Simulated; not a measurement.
# The series with 12 electrons, Mg to Bh⁹⁵⁺

An exercise on one series of results from a longer session: the logs are not shown, and one member is left open.

The numbers are computed with a radial shooting solver on a logarithmic mesh, Libxc functionals (scalar-relativistic Kohn-Sham, r2SCAN, spin-polarised, spherical densities, finite nucleus), except any that are marked as measured or tabulated.

## The system

```
electrons     : 12
ions          : Mg, Cl⁵⁺, Ti¹⁰⁺, Co¹⁵⁺, Ge²⁰⁺, Rb²⁵⁺, Mo³⁰⁺, Ag³⁵⁺, Te⁴⁰⁺, La⁴⁵⁺, Sm⁵⁰⁺, Ho⁵⁵⁺, Hf⁶⁰⁺, Ir⁶⁵⁺, Pb⁷⁰⁺, Fr⁷⁵⁺, U⁸⁰⁺, Bk⁸⁵⁺, No⁹⁰⁺, Bh⁹⁵⁺
configuration : NIST ground configuration of each
```

Set-up of the first run:

Settings of this run:

```text
Z 12
configuration [Ne] 3s2
relativity scalar-relativistic
functional r2scan,r2scan
spin polarised
nucleus finite rms 3.057 fm
c 137.035999084
```

Steps of the session up to this table: Mg, [Ne] 3s2.

One of the session's tables, all rows but one given; the rest of the session is left out.

It belongs to the step «Mg, [Ne] 3s2». From the orbitals of this run (lengths in bohr):

```
level     <r>  outermost maximum (interpolated)  90 % within  nodes
   1s  0.1306                            0.0851        0.233      0
   2s  0.6941                             0.546         1.10      1
   2p  0.6872                             0.480         1.17      0
   3s       ?                                 ?            ?      ?
```

Q: Estimate the row for 3s from the others.

The run gave: <r>: 3.177; outermost maximum (interpolated): 2.57; 90 % within: 4.89; nodes: 2. In the column «<r>» it is the highest.

Run times: 20 timed runs behind this took 0.08 to 0.11 s of wall time each (median 0.09 s), on one thread (processor not recorded).
